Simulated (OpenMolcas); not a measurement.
# Pd²⁺ among point charges: CASSCF and CASPT2 levels and susceptibility

How does a field of 4 point charges split the states of Pd²⁺, and what χT follows?

The numbers are computed with OpenMolcas 26.06 (state-averaged CASSCF and CASPT2, spin-orbit coupling by RASSI with atomic mean-field integrals), except any that are marked as measured or tabulated.

## Step 1: The system

* Species: Pd²⁺ (palladium, Z = 46, 44 electrons)
* Basis: ANO-RCC-VDZP [6s5p3d1f], 43 functions
* Scalar Hamiltonian: DKH2, point nucleus
* Inactive shells: 1s 2s 2p 3s 3p 3d 4s 4p
* Active space: 8 electrons in 5 orbitals (4d)
* Some configurations of this space: 4d8
* Orbitals: optimised for each spin and parity, averaged over all roots

Outer shells as boxes (Hund's rule):

4d8
```
4d [↑↓][↑↓][↑↓][↑ ][↑ ]
```

The ion sits among 4 point charges of -1.25 e arranged as a tetrahedron (Td), 1.89 Å from the ion.

The work runs as a chain of OpenMolcas steps in one folder; each step below is one input file. The outputs are cut to the sections that carry results. Labels, J, g values, rates, χT and fits are worked out afterwards by a script from the matrices that RASSI stores.

## Step 2: One- and two-electron integrals

Contents of a.inp:

```
&GATEWAY
Coord
1

Pd 0.0 0.0 0.0
Basis=ANO-RCC-VDZP
Group=NoSym
NoMove
AngMom=0.0 0.0 0.0
AMFI
XField
4 Angstrom 0
1.091192 1.091192 1.091192 -1.250000
1.091192 -1.091192 -1.091192 -1.250000
-1.091192 1.091192 -1.091192 -1.250000
-1.091192 -1.091192 1.091192 -1.250000
&SEWARD
```

Command:

```console
> OMP_NUM_THREADS=1 MOLCAS_MEM=1689 MOLCAS_PROJECT=a pymolcas a.inp > a.log
```

The log of the run:

```text
Basis set label: PD.ANO-RCC...6S5P3D1F.

      Electronic valence basis set:
      ------------------
      Associated Effective Charge  46.000000 au
      Associated Actual Charge     46.000000 au
      Nuclear Model: Point charge

      Shell  nPrim  nBasis  Cartesian Spherical Contaminant
         s      21       6        X
         p      18       5        X
         d      13       3                 X
         f       6       1                 X
                  Relativistic Douglas-Kroll-Hess integrals:
                    - DKH order of Hamiltonian: 2
                    - DKH order of Properties : 0
                  Atomic mean-field integrals
```

## Step 3: Reference wave functions, triplets, 10 roots

Contents of a.inp:

```
&RASSCF
FileOrb=start.orb
Symmetry=1
Spin=3
nActEl=8 0 0
Inactive=18
Ras2=5
CIRoot=10 10 1
SDav=10
CIMx=300
Iter=120 100
PrWF=0.3
OrbListing=Nothing
MaxOrb=0
>>> COPY $Project.JobIph JOB001
```

start.orb holds the contracted functions of the basis, ordered by shell, or the orbitals of the step before.

The log of the run (excerpt; [...] marks lines left out):

```text
[...]
      Number of active orbitals                  5
[...]
      Spin quantum number                      1.0
[...]
      Active orbitals                            5
[...]
      Number of CSFs                            10
      Number of root(s) required                10
[...]
      Convergence after 10 iterations
[...]
      Natural orbitals and occupation numbers for root  1
      sym 1:   1.104458   1.895542   1.895542   1.104458   2.000000
      Natural orbitals and occupation numbers for root  2
      sym 1:   1.964066   2.000000   1.035934   1.035934   1.964066
      Natural orbitals and occupation numbers for root  3
      sym 1:   1.049550   1.049550   1.950450   1.950450   2.000000
::    RASSCF root number  1 Total energy:  -5043.84672427
::    RASSCF root number  2 Total energy:  -5043.84672427
::    RASSCF root number  3 Total energy:  -5043.84672427
[...]
::    RASSCF root number  7 Total energy:  -5043.82300096
::    RASSCF root number  8 Total energy:  -5043.77516863
::    RASSCF root number  9 Total energy:  -5043.77516863
::    RASSCF root number 10 Total energy:  -5043.77516863
```

## Step 4: Reference wave functions, singlets, 15 roots

Contents of a.inp:

```
&RASSCF
FileOrb=start.orb
Symmetry=1
Spin=1
nActEl=8 0 0
Inactive=18
Ras2=5
CIRoot=15 15 1
SDav=15
CIMx=300
Iter=120 100
PrWF=0.3
OrbListing=Nothing
MaxOrb=0
>>> COPY $Project.JobIph JOB002
```

The log of the run (excerpt; [...] marks lines left out):

```text
[...]
      Number of active orbitals                  5
[...]
      Spin quantum number                      0.0
[...]
      Active orbitals                            5
[...]
      Number of CSFs                            15
      Number of root(s) required                15
[...]
      Convergence after  7 iterations
[...]
      Natural orbitals and occupation numbers for root  1
      sym 1:   1.630461   1.631087   1.368951   1.369501   2.000000
      Natural orbitals and occupation numbers for root  2
      sym 1:   2.000000   1.363784   1.363891   1.636224   1.636101
      Natural orbitals and occupation numbers for root  3
      sym 1:   1.368532   1.999987   1.630681   1.357573   1.643227
::    RASSCF root number  1 Total energy:  -5043.78778736
::    RASSCF root number  2 Total energy:  -5043.78778736
::    RASSCF root number  3 Total energy:  -5043.78778736
[...]
::    RASSCF root number 12 Total energy:  -5043.75071251
::    RASSCF root number 13 Total energy:  -5043.74914003
::    RASSCF root number 14 Total energy:  -5043.74914003
::    RASSCF root number 15 Total energy:  -5043.62805284
```

## Step 5: State interaction with spin-orbit coupling

Contents of a.inp:

```
&RASSI
NrOfJobIphs=2 10 15
1 2 3 4 5 6 7 8 9 10
1 2 3 4 5 6 7 8 9 10 11 12 13 14 15
IphNames
JOB001
JOB002
EJob
SpinOrbit
DIPRint=1.0
SOCoupling=1000.0
Subsets=2
Property=9
'ANGMOM' 1 'ANGMOM' 2 'ANGMOM' 3 'MLTPL  1' 1 'MLTPL  1' 2 'MLTPL  1' 3
'AMFI' 1 'AMFI' 2 'AMFI' 3
SOProperty=3
'ANGMOM' 1 'ANGMOM' 2 'ANGMOM' 3
```

Command:

```console
> OMP_NUM_THREADS=1 MOLCAS_MEM=1689 MOLCAS_PROJECT=a pymolcas a.inp > a.log
```

The log of the run (excerpt; [...] marks lines left out):

```text
SPIN-FREE ENERGIES:
  (Shifted by EMIN (a.u.) =      -5043.8467242679)
 SF State       Relative EMIN(au)   Rel lowest level(eV)    D:o, cm**(-1)      L_eff
     1             0.0000000000        0.0000000000              0.0000         3.0
     2             0.0000000000        0.0000000000              0.0000         3.0
     3             0.0000000000        0.0000000000              0.0000         3.0
     4             0.0108168089        0.2943403660           2374.0152         3.0
     5             0.0108168089        0.2943403660           2374.0152         3.0
     6             0.0108168089        0.2943403660           2374.0152         3.0
     7             0.0237233082        0.6455441022           5206.6643         3.0
    11             0.0589369071        1.6037549425          12935.1560         2.1
    12             0.0589369071        1.6037549425          12935.1560         2.1
    13             0.0589369071        1.6037549425          12935.1560         2.1
[...]
Eigenvalues of complex Hamiltonian:
   -----------------------------------
  (Shifted by EMIN (a.u.) =      -5043.8467242679)
 SO State       Relative EMIN(au)   Rel lowest level(eV)    D:o, cm**(-1)     J-value
     1            -0.0111482268        0.0000000000              0.0000         3.2
     2            -0.0085699378        0.0701588163            565.8690         3.4
     3            -0.0085699378        0.0701588163            565.8690         2.1
     4            -0.0085699378        0.0701588163            565.8690         3.6
     5            -0.0055350225        0.1527430682           1231.9559         3.4
     6            -0.0055350225        0.1527430681           1231.9559         2.8
     7            -0.0006461608        0.2857757718           2304.9370         3.1
     8            -0.0006461608        0.2857757718           2304.9370         2.8
     9            -0.0006461608        0.2857757717           2304.9370         2.9
    10             0.0104816070        0.5885777611           4747.1998         2.4
    11             0.0104816070        0.5885777612           4747.1998         2.4
[...]
```

Time for these steps: 5.6 s (1 thread, shared host).

Spin-free states, with their symmetry labels:

```csv
state,degeneracy,E (cm-1),free-ion L (%)
3T1,3,0,F (100)
3T2,3,2374,F (100)
3A2,1,5207,F (100)
1T2,3,12935,D (96)
1E,2,13491,D (86)
3T1,3,15705,P (100)
1T2,3,19536,G (96)
1T1,3,20708,G (100)
1A1,1,21072,G (99)
1E,2,21417,G (86)
1A1,1,47993,S (99)
```

With spin-orbit coupling:

| E (cm-1) | Degeneracy | Label | 2S+1 |
| --- | --- | --- | --- |
| 0.0 | 1 | A1 | 3 |
| 565.9 | 3 | T1 | 3 |
| 1232 | 2 | E | 3 |
| 2305 | 3 | T2 | 3 |
| 4747 | 3 | T2 | 3 |
| 5028 | 3 | T1 | 3 |
| 5608 | 1 | A2 | 3 |
| 6198 | 2 | E | 3 |
| 8459 | 3 | T2 | 3 |
| 14569 | 2 | E | 1 |
| 14695 | 3 | T2 | 1 |
| 18839 | 3 | T2 | 3 |
| 18926 | 3 | T1 | 3 |
| 19080 | 2 | E | 3 |
| 19219 | 1 | A1 | 3 |
| 22179 | 3 | T2 | 1 |
| 23266 | 3 | T1 | 1 |
| 23642 | 1 | A1 | 1 |
| 24141 | 2 | E | 1 |
| 50909 | 1 | A1 | 1 |

Powder χT (cm³ K/mol): 0.02 at 2 K, 0.05 at 5 K, 0.10 at 10 K, 0.19 at 20 K, 0.48 at 50 K, 0.96 at 100 K, 1.42 at 150 K, 1.84 at 200 K, 2.18 at 250 K, 2.44 at 300 K.

A ligand-field fit to the states below 45000 cm-1 gives 10Dq = -2776 cm-1, B = 921 cm-1 and C = 3680 cm-1 (C/B = 4.00), with a deviation of 65 cm-1.

## Step 6: CASPT2: IPEA 0.25, imaginary shift 0.1 (closed shells correlated: 4s 4p)

Contents of a.inp:

```
>>> COPY JOB001 $Project.JobIph
&CASPT2
Multistate=10 1 2 3 4 5 6 7 8 9 10
NoMult
Frozen=14
IPEA=0.25
Imaginary=0.1
MaxIter=60
WThr=0.0 0.3 0.05
PrWF=0.5
NoMix
>>> COPY JOB002 $Project.JobIph
&CASPT2
Multistate=15 1 2 3 4 5 6 7 8 9 10 11 12 13 14 15
NoMult
Frozen=14
IPEA=0.25
Imaginary=0.1
MaxIter=60
WThr=0.0 0.3 0.05
PrWF=0.5
NoMix
```

Command:

```console
> OMP_NUM_THREADS=1 MOLCAS_MEM=1689 MOLCAS_PROJECT=a pymolcas a.inp > a.log
```

The log of the run:

```text
Orbital specifications:
      -----------------------

      Symmetry species                           1
                                                 a
      Frozen orbitals                           14
      Inactive orbitals                          4
      Active orbitals                            5
      Secondary orbitals                        20
      Deleted orbitals                           0
      Number of basis functions                 43
Type of calculation                        SS-CASPT2
      Fock operator                              state-specific
      IPEA shift                                 0.25
      Real shift                                 0.00
      Imaginary shift                            0.10
      The input orbitals will be transformed to quasi-canonical
Reference energy:       -5043.8467242679
      E2 (Non-variational):      -0.3488864150
      Shift correction:          -0.0001872356
      E2 (Variational):          -0.3490736506
      Total energy:           -5044.1957979185
      Residual norm:              0.0000000461
      Reference weight:           0.93019
      Contributions to the CASPT2 correlation energy
      Active & Virtual Only:         -0.1774965031
      One Inactive Excited:          -0.1255500966
      Two Inactive Excited:          -0.0458398153
Reference energy:       -5043.8467242679
      E2 (Non-variational):      -0.3481027953
      Shift correction:          -0.0001841371
      E2 (Variational):          -0.3482869324
      Total energy:           -5044.1950112003
      Residual norm:              0.0000009535
      Reference weight:           0.93061
      Contributions to the CASPT2 correlation energy
      Active & Virtual Only:         -0.1769386509
      One Inactive Excited:          -0.1253734059
      Two Inactive Excited:          -0.0457907385
::    CASPT2 Root  1     Total energy:  -5044.19579792
::    CASPT2 Root  2     Total energy:  -5044.19501120
::    CASPT2 Root  3     Total energy:  -5044.19517140
::    CASPT2 Root  4     Total energy:  -5044.18498611
::    CASPT2 Root  5     Total energy:  -5044.18649036
::    CASPT2 Root  6     Total energy:  -5044.18545550
::    CASPT2 Root  7     Total energy:  -5044.16927776
::    CASPT2 Root  8     Total energy:  -5044.13344216
::    CASPT2 Root  9     Total energy:  -5044.13323737
::    CASPT2 Root 10     Total energy:  -5044.13335701
Orbital specifications:
      -----------------------

      Symmetry species                           1
                                                 a
      Frozen orbitals                           14
      Inactive orbitals                          4
      Active orbitals                            5
      Secondary orbitals                        20
      Deleted orbitals                           0
      Number of basis functions                 43
Type of calculation                        SS-CASPT2
      Fock operator                              state-specific
      IPEA shift                                 0.25
      Real shift                                 0.00
      Imaginary shift                            0.10
      The input orbitals will be transformed to quasi-canonical
Reference energy:       -5043.7877873608
      E2 (Non-variational):      -0.3610061849
      Shift correction:          -0.0002157792
      E2 (Variational):          -0.3612219641
      Total energy:           -5044.1490093249
      Residual norm:              0.0000006811
      Reference weight:           0.92623
      Contributions to the CASPT2 correlation energy
      Active & Virtual Only:         -0.1839323481
      One Inactive Excited:          -0.1259166322
      Two Inactive Excited:          -0.0511572046
Reference energy:       -5043.7877873608
      E2 (Non-variational):      -0.3609663542
      Shift correction:          -0.0002156576
      E2 (Variational):          -0.3611820118
      Total energy:           -5044.1489693726
      Residual norm:              0.0000006905
      Reference weight:           0.92626
      Contributions to the CASPT2 correlation energy
      Active & Virtual Only:         -0.1839399006
      One Inactive Excited:          -0.1258569351
      Two Inactive Excited:          -0.0511695184
::    CASPT2 Root  1     Total energy:  -5044.14900932
::    CASPT2 Root  2     Total energy:  -5044.14896937
::    CASPT2 Root  3     Total energy:  -5044.14886888
::    CASPT2 Root  4     Total energy:  -5044.14448950
::    CASPT2 Root  5     Total energy:  -5044.14443198
::    CASPT2 Root  6     Total energy:  -5044.11692393
::    CASPT2 Root  7     Total energy:  -5044.11671324
::    CASPT2 Root  8     Total energy:  -5044.11690207
::    CASPT2 Root  9     Total energy:  -5044.10806764
::    CASPT2 Root 10     Total energy:  -5044.10806092
::    CASPT2 Root 11     Total energy:  -5044.10802680
::    CASPT2 Root 12     Total energy:  -5044.11025550
::    CASPT2 Root 13     Total energy:  -5044.10609780
::    CASPT2 Root 14     Total energy:  -5044.10618719
::    CASPT2 Root 15     Total energy:  -5044.00803368
```

This run took 2.5 s in all on 1 thread, shared host.

SS-CASPT2: lowest energy less the reference's lowest, -0.3486 hartree; reference weights 0.922 to 0.931.

Spin-free states, with their symmetry labels:

| state | degeneracy | E (cm-1) | free-ion L (%) |
| --- | --- | --- | --- |
| 3T1 | 3 | 0 | F (100) |
| 3T2 | 3 | 2125 | F (100) |
| 3A2 | 1 | 5717 | F (100) |
| 1T2 | 3 | 10179 | D (96) |
| 1E | 2 | 11164 | D (86) |
| 3T1 | 3 | 13603 | P (100) |
| 1T2 | 3 | 17224 | G (96) |
| 1A1 | 1 | 18671 | G (99) |
| 1T1 | 3 | 19155 | G (100) |
| 1E | 2 | 19574 | G (86) |
| 1A1 | 1 | 41106 | S (99) |

With spin-orbit coupling:

```csv
E (cm-1),Degeneracy,Label,2S+1
0,1,A1,3
530,3,T1,3
1120,2,E,3
2250,3,T2,3
4630,3,T2,3
4830,3,T1,3
5370,1,A2,3
5940,2,E,3
8470,3,T2,3
12440,2,E,1
12560,3,T2,1
16580,3,T2,3
16840,3,T1,3
16940,2,E,3
17050,1,A1,3
19910,3,T2,1
21270,1,A1,1
21730,3,T1,1
22320,2,E,1
44120,1,A1,1
```

Powder χT (cm³ K/mol): 0.02 at 2 K, 0.05 at 5 K, 0.10 at 10 K, 0.20 at 20 K, 0.51 at 50 K, 1.02 at 100 K, 1.51 at 150 K, 1.94 at 200 K, 2.28 at 250 K, 2.54 at 300 K.

A ligand-field fit to the states below 45000 cm-1 gives 10Dq = -3386 cm-1, B = 814 cm-1 and C = 3068 cm-1 (C/B = 3.77), with a deviation of 440 cm-1.

## Step 7: The methods side by side

A. CASSCF
B. SS-CASPT2, IPEA 0.25, imaginary shift 0.1 (closed shells correlated: 4s 4p)

| method | ground state | first state of that spin (cm-1) | first gap with spin-orbit (cm-1) | χT at 300 K |
| --- | --- | --- | --- | --- |
| A | 3T1 | 3T2 2374 | 565.9 | 2.44 |
| B | 3T1 | 3T2 2125 | 533.1 | 2.54 |

## Step 8: What came out

| quantity | value |
| --- | --- |
| method | SS-CASPT2, IPEA 0.25, imaginary shift 0.1 (closed shells correlated: 4s 4p) |
| spin-free ground state | 3T1, 3-fold in its orbital part |
| first state of the same spin within the active space | 3T2 at 2130 cm⁻¹ |
| lowest level | 1-fold A1 |
| next level | 533.1 cm⁻¹ |
| χT at 300 K | 2.54 cm³ K/mol |
| effective moment at 300 K | 4.50 μB |

Cost by method:

```
                                              method  time of its own steps  time with the reference
                                           A. CASSCF                  5.6 s                    5.6 s
B. SS-CASPT2, IPEA 0.25, imaginary shift 0.1, +4s 4p                  2.5 s                      8 s
```

Times are of one thread on a shared host.

What this shows: The spin-free ground state (3T1) comes to 100 % from free-ion F terms and keeps the highest spin of the shell. χT at 300 K is 2.54, against 1.00 cm³ K/mol for the spin alone, so orbital moment adds to it. A ligand-field fit to the states below 45000 cm-1 gives 10Dq = -3386 cm-1, B = 814 cm-1 and C = 3068 cm-1 (C/B = 3.77), with a deviation of 440 cm-1. CASPT2 does not keep the components of a term degenerate, and the means are used. Point charges leave out covalency, so the field and the spin state can differ from those of real complexes. Point charges carry no covalency, so the field is a model and not that of real ligands.
